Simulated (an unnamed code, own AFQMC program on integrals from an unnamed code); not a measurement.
# ScNH₂ (singlet): quantum Monte Carlo beside coupled cluster at distance Sc1–N2 = 5.257 Å, def2-SVP, part 2 of 2

unnamed code, Gaussian basis, and an in-house AFQMC program on its integrals; all values are calculated; def2-SVP, frozen cores.

## 9. CCSDT(Q) on RHF

in.yaml

```yaml
crystal:
  periodic: [false, false, false]
  atoms:
    - {symbol: Sc, position_ang: [0.000000, 0.000000, 4.234652]}
    - {symbol: N, position_ang: [0.000000, 0.000000, -1.022347]}
    - {symbol: H, position_ang: [0.000000, 0.827858, -1.606152]}
    - {symbol: H, position_ang: [0.000000, -0.827858, -1.606152]}
basis:
  gaussian: {orbitals: def2-SVP}
magnetization: {spin_polarized: false}
correlation: {method: ccsdt_q, electrons: outside_noble_gas}
```

Started as:

```bash
$ dft run in.yaml --threads 1 --pin off --events-out ev --progress --plain --max-ram 1382MiB
```

The log of the run, cut to the lines that bear on the results:

```text
Functional definition: HF
  name "HF"
  cite "Fock, Z. Phys. 61, 126 (1930) doi:10.1007/BF01340294"
  parent pbe
[...]
992 factors; integrals over basis functions are off by at most 2.0e-7 eV
[...]
mean field -22175.23222885 eV, -814.9247534981 hartree, gradient 1.3e-7 eV, S^2 0.000000; 36 other end points of the search recorded, 0 dependent functions left out; unrestricted orbitals would lower it
[...]
determinant -22175.23222885 eV, -814.9247534981 hartree, with singles and doubles -22183.77140558 eV, -815.2385624549 hartree
determinant -22175.12476867 eV, -814.9208044091 hartree, with singles and doubles -22183.70603373 eV, -815.2361600836 hartree
determinant -22174.90458047 eV, -814.9127126422 hartree, with singles and doubles -22180.99027610 eV, -815.1363578315 hartree
determinant -22174.77433026 eV, -814.9079260352 hartree, with singles and doubles -22180.85502764 eV, -815.1313875421 hartree
[...]
determinant -22174.98665582 eV, -814.9157288554 hartree, with singles and doubles -22184.06342967 eV, -815.2492941421 hartree
determinant -22174.98665582 eV, -814.9157288554 hartree, with singles and doubles -22185.76965111 eV, -815.3119966235 hartree
[...]
unrestricted determinant -22181.24342816 eV, -815.1456609981 hartree, S^2 1.0174
10 core orbitals not correlated: weight in the atoms' cores, before any rotation towards them, 1.000 or more for the frozen orbitals, at most 0.000 for the correlated occupied ones
reference -22175.23222885 eV, -814.9247534981 hartree; 5, 5 occupied and 40, 40 virtual orbitals, 992 factors
second order -8.61815699 eV of doubles, -0.00000000 eV of singles
cycle   1  -6.78766536 eV  change    -1.1e0 eV  update   1.9e-1
[...]
cycle 266  -11.35363026 eV  change   3.4e-10 eV  update   3.0e-7
perturbative correction -0.36330926 eV, -0.0133513689 hartree
WARN: these amplitudes may be one of several solutions (largest doubles amplitude 1.46, level shift 7.74 eV)
Total energy: -22186.94916837 eV, -815.3553430832 hartree
```

Run time: 71 s. Hardware: 1 thread of Intel Xeon 6975P-C (Granite Rapids), shared host; peak memory 0.35 GiB.

From the report: correlation -11.7169 eV; T1 0.258; largest double amplitude 1.46. The report flags that the cluster equations may have other roots.

## 10. UHF

Changes to in.yaml since step 9:

```diff
@@ -9,3 +9,4 @@
   gaussian: {orbitals: def2-SVP}
-magnetization: {spin_polarized: false}
-correlation: {method: ccsdt_q, electrons: outside_noble_gas}
+magnetization: {spin_polarized: true, initial_magnetization: 0}
+hamiltonian: {xc: hf}
+output: {orbitals: {seedname: orbitals}}
```

Launched as before.

The log of the run, cut to the lines that bear on the results:

```text
Functional definition: HF
  name "HF"
  cite "Fock, Z. Phys. 61, 126 (1930) doi:10.1007/BF01340294"
  parent pbe
[...]
598 factors; integrals over basis functions are off by at most 4.8e-4 eV
[...]
mean field -22181.24339758 eV, -815.1456598741 hartree, gradient 6.5e-6 eV, S^2 1.017361; 16 other end points of the search recorded, 0 dependent functions left out
reference -22181.24339758 eV, -815.1456598741 hartree; 15, 15 occupied and 40, 40 virtual orbitals, 598 factors
Total energy: -22181.24339758 eV, -815.1456598741 hartree
```

Wall time 8 s (1 thread of Intel Xeon 6975P-C (Granite Rapids), shared host).

From the report: ⟨S²⟩ of the determinant 1.017 (pure singlet: 0.00). The determinant of HF (⟨S²⟩ 1.02) is far from a pure spin state, so its energy mixes those of several spin states; that is harmless only where they are near-degenerate.

## 11. CCSD(T) on UHF

Changes to in.yaml since step 10:

```diff
@@ -10,3 +10,2 @@
 magnetization: {spin_polarized: true, initial_magnetization: 0}
-hamiltonian: {xc: hf}
-output: {orbitals: {seedname: orbitals}}
+correlation: {method: ccsd_t, electrons: outside_noble_gas, hamiltonian_folder: ham}
```

Same command.

The log of the run, cut to the lines that bear on the results:

```text
Functional definition: HF
  name "HF"
  cite "Fock, Z. Phys. 61, 126 (1930) doi:10.1007/BF01340294"
  parent pbe
[...]
598 factors; integrals over basis functions are off by at most 4.8e-4 eV
[...]
mean field -22181.24339758 eV, -815.1456598744 hartree, gradient 6.7e-10 eV, S^2 1.017361; 80 other end points of the search recorded, 0 dependent functions left out
determinant -22181.24339758 eV, -815.1456598744 hartree, with singles and doubles -22186.56204699 eV, -815.3411166350 hartree
determinant -22181.23872229 eV, -815.1454880605 hartree, with singles and doubles -22186.55747739 eV, -815.3409487055 hartree
determinant -22181.23852596 eV, -815.1454808456 hartree, with singles and doubles -22186.55727579 eV, -815.3409412968 hartree
determinant -22181.23762711 eV, -815.1454478134 hartree, with singles and doubles -22186.55698761 eV, -815.3409307063 hartree
[...]
determinant -22181.23760211 eV, -815.1454468946 hartree, with singles and doubles -22186.56040997 eV, -815.3410564757 hartree
determinant -22181.23169404 eV, -815.1452297772 hartree, with singles and doubles -22186.55503149 eV, -815.3408588201 hartree
determinant -22175.23221326 eV, -814.9247529250 hartree, with singles and doubles -22183.77132299 eV, -815.2385594197 hartree
determinant -22175.00058161 eV, -814.9162406189 hartree, with singles and doubles -22184.06749216 eV, -815.2494434359 hartree
10 core orbitals not correlated: weight in the atoms' cores, before any rotation towards them, 1.000 or more for the frozen orbitals, at most 0.000 for the correlated occupied ones
reference -22181.24339758 eV, -815.1456598744 hartree; 5, 5 occupied and 40, 40 virtual orbitals, 598 factors
second order -4.50495056 eV of doubles, -0.00000000 eV of singles
cycle   1  -5.32100296 eV  change    1.2e-7 eV  update   4.0e-6
perturbative correction -0.08640654 eV, -0.0031753818 hartree
Total energy: -22186.65080709 eV, -815.3443785084 hartree
```

It took 47 s on 1 thread of Intel Xeon 6975P-C (Granite Rapids), shared host.

From the report: ⟨S²⟩ of the determinant 1.017 (pure singlet: 0.00); correlation -5.4074 eV; T1 0.016; largest double amplitude 0.15. The determinant of CCSD(T) (⟨S²⟩ 1.02) is far from a pure spin state, so its energy mixes those of several spin states; high orders of coupled cluster remove much of that, low ones don't.

This run also writes the integrals to the folder ham.

## 12. CCSDT(Q) on UHF

Changes to in.yaml since step 11:

```diff
@@ -10,2 +10,2 @@
 magnetization: {spin_polarized: true, initial_magnetization: 0}
-correlation: {method: ccsd_t, electrons: outside_noble_gas, hamiltonian_folder: ham}
+correlation: {method: ccsdt_q, electrons: outside_noble_gas}
```

Launched as before.

The log of the run, cut to the lines that bear on the results:

```text
Functional definition: HF
  name "HF"
  cite "Fock, Z. Phys. 61, 126 (1930) doi:10.1007/BF01340294"
  parent pbe
[...]
992 factors; integrals over basis functions are off by at most 2.0e-7 eV
[...]
mean field -22181.24342823 eV, -815.1456610005 hartree, gradient 3.0e-7 eV, S^2 1.017361; 85 other end points of the search recorded, 0 dependent functions left out
determinant -22181.24342823 eV, -815.1456610005 hartree, with singles and doubles -22186.56212043 eV, -815.3411193339 hartree
determinant -22181.23875223 eV, -815.1454891608 hartree, with singles and doubles -22186.55755074 eV, -815.3409514010 hartree
determinant -22181.23855585 eV, -815.1454819441 hartree, with singles and doubles -22186.55734898 eV, -815.3409439864 hartree
determinant -22181.23765775 eV, -815.1454489396 hartree, with singles and doubles -22186.55706076 eV, -815.3409333942 hartree
[...]
determinant -22181.23172478 eV, -815.1452309067 hartree, with singles and doubles -22186.55510585 eV, -815.3408615528 hartree
determinant -22175.23222885 eV, -814.9247534981 hartree, with singles and doubles -22183.77140588 eV, -815.2385624657 hartree
determinant -22175.00060147 eV, -814.9162413486 hartree, with singles and doubles -22184.06759004 eV, -815.2494470329 hartree
10 core orbitals not correlated: weight in the atoms' cores, before any rotation towards them, 1.000 or more for the frozen orbitals, at most 0.000 for the correlated occupied ones
reference -22181.24342823 eV, -815.1456610005 hartree; 5, 5 occupied and 40, 40 virtual orbitals, 992 factors
second order -4.50500301 eV of doubles, -0.00000000 eV of singles
cycle   1  -5.05135856 eV  change   -5.5e-1 eV  update   7.7e-2
[...]
cycle 122  -5.42733382 eV  change    2.9e-9 eV  update   1.2e-6
perturbative correction -0.00551322 eV, -0.0002026070 hartree
Total energy: -22186.67627526 eV, -815.3453144467 hartree
```

Wall time 3.3 min (1 thread of Intel Xeon 6975P-C (Granite Rapids), shared host); peak memory 0.68 GiB.

From the report: ⟨S²⟩ of the determinant 1.017 (pure singlet: 0.00); correlation -5.4328 eV; T1 0.016; largest double amplitude 0.15. The determinant of CCSDT(Q) (⟨S²⟩ 1.02) is far from a pure spin state, so its energy mixes those of several spin states; high orders of coupled cluster remove much of that, low ones don't.

## 13. Phaseless AFQMC, CISD trial on UHF

It reads the integrals that the CCSD(T) run on this determinant wrote.

Started as:

```bash
$ afqmc ham --method phaseless --trial cisd --walkers 60 --populations 1 --least-time 40 --time-step 0.005 --steps-per-block 50 --equilibration-blocks 40 --max-blocks 300 --target-error 0.00076 --factor-cut 1e-05 --start spin_pure --seed 921 --release-times 0.24,0.6,1.2,2,3,4.2 --release-step 0.04 --release-every 4 --taylor-order 6
```

The log of the run:

```text
orbitals 45  electrons 5 5  factors 340 of 598
reference energy -815.14565987 Eh
CCSD correlation -0.19554398 Eh in 18 cycles, weight of the determinant in the CISD state 0.8760
energy of the start -815.340737 Eh
 block  time / (1/Eh)  mean weight  energy / Eh
     1     0.250  0.9999  -815.339466
     2     0.500  0.9989  -815.339234
     3     0.750  1.0014  -815.339796
     4     1.000  0.9992  -815.342256
     5     1.250  1.0001  -815.342075
     6     1.500  0.9974  -815.342636
     7     1.750  1.0011  -815.345108
     8     2.000  1.0023  -815.341024
     9     2.250  0.9973  -815.343485
    10     2.500  0.9981  -815.343465
    11     2.750  0.9981  -815.342106
    16     4.000  1.0009  -815.343387
    21     5.250  0.9980  -815.342394
    26     6.500  0.9975  -815.341872
    31     7.750  0.9976  -815.348962
    36     9.000  0.9988  -815.341216
    41    10.250  0.9991  -815.347496
    46    11.500  1.0004  -815.345506
    51    12.750  0.9990  -815.347048
    56    14.000  0.9989  -815.340275
    61    15.250  0.9987  -815.344121
    66    16.500  1.0012  -815.344767
    71    17.750  0.9944  -815.341366
    76    19.000  0.9977  -815.341947
    81    20.250  0.9972  -815.345471
    86    21.500  1.0005  -815.341995
    91    22.750  0.9986  -815.345083
    96    24.000  1.0010  -815.343866
   101    25.250  1.0010  -815.344803
   106    26.500  1.0007  -815.347462
   111    27.750  1.0013  -815.347082
   116    29.000  1.0019  -815.341596
   121    30.250  1.0013  -815.347296
   126    31.500  0.9995  -815.345797
   131    32.750  1.0017  -815.340875
   136    34.000  1.0004  -815.341412
   141    35.250  0.9970  -815.346090
   146    36.500  1.0000  -815.344261
   151    37.750  0.9994  -815.343653
   156    39.000  1.0032  -815.355311
   161    40.250  0.9995  -815.343075
   166    41.500  1.0000  -815.346010
   171    42.750  1.0029  -815.340182
   176    44.000  0.9981  -815.347396
   181    45.250  0.9967  -815.345474
   186    46.500  1.0026  -815.345131
   191    47.750  0.9990  -815.342199
   196    49.000  0.9959  -815.348176
blocks merged  error / Eh  count
     1  0.000280  160
     2  0.000321  80
     4  0.000356  40
     8  0.000379  20
    16  0.000380  10
released: time / (1/Eh)  energy / Eh  error  mean overlap
  0.24  -815.344046  0.000495  1.0029
  0.60  -815.344747  0.000624  1.0069
  1.20  -815.345417  0.000726  1.0216
  2.00  -815.344525  0.000768  1.0317
  3.00  -815.343134  0.001107  0.9832
  4.20  -815.343899  0.002198  0.8819
energy -815.345474 +/- 0.000379 Eh
```

Energy -22186.6806 ± 0.0103 eV. Caveats: constraint bias not in the error.

## 14. AFQMC on the ladder

On the UHF determinant, counted from CCSDT(Q) (a yardstick, not exact):

```tsv
level	energy (eV)	from CCSDT(Q) (kJ/mol)	statistical error (kJ/mol)
HF	-22181.2434	+524.2	
MP2	-22185.7483	+89.5	
CCSD	-22186.5644	+10.8	
CCSD(T)	-22186.6508	+2.5	
CCSDT(Q)	-22186.6763	0.0	
Phaseless AFQMC, CISD trial, step 0.005, 60 walkers	-22186.6806	-0.4	1.0
```

The functionals' totals stand on their own zeros and serve differences with other points: PBE -22205.389 eV; r2SCAN -22211.708 eV; PBE0 -22206.760 eV; B3LYP -22214.308 eV; wB97M-V -22211.864 eV; B2PLYP -22206.016 eV.

## 15. Summary of results

What follows sums up all 2 parts.

```
                                        quantity              value
                    CCSD(T) on UHF from CCSDT(Q)        +2.5 kJ/mol
Phaseless AFQMC, CISD trial on UHF from CCSDT(Q)  -0.4 ± 1.0 kJ/mol
```

**Reading.** On UHF the phaseless walk with the CISD trial lies -0.4 kJ/mol from CCSDT(Q), within three error bars. Error bars are statistical and leave out the constraint, the time step and what remains of the start.
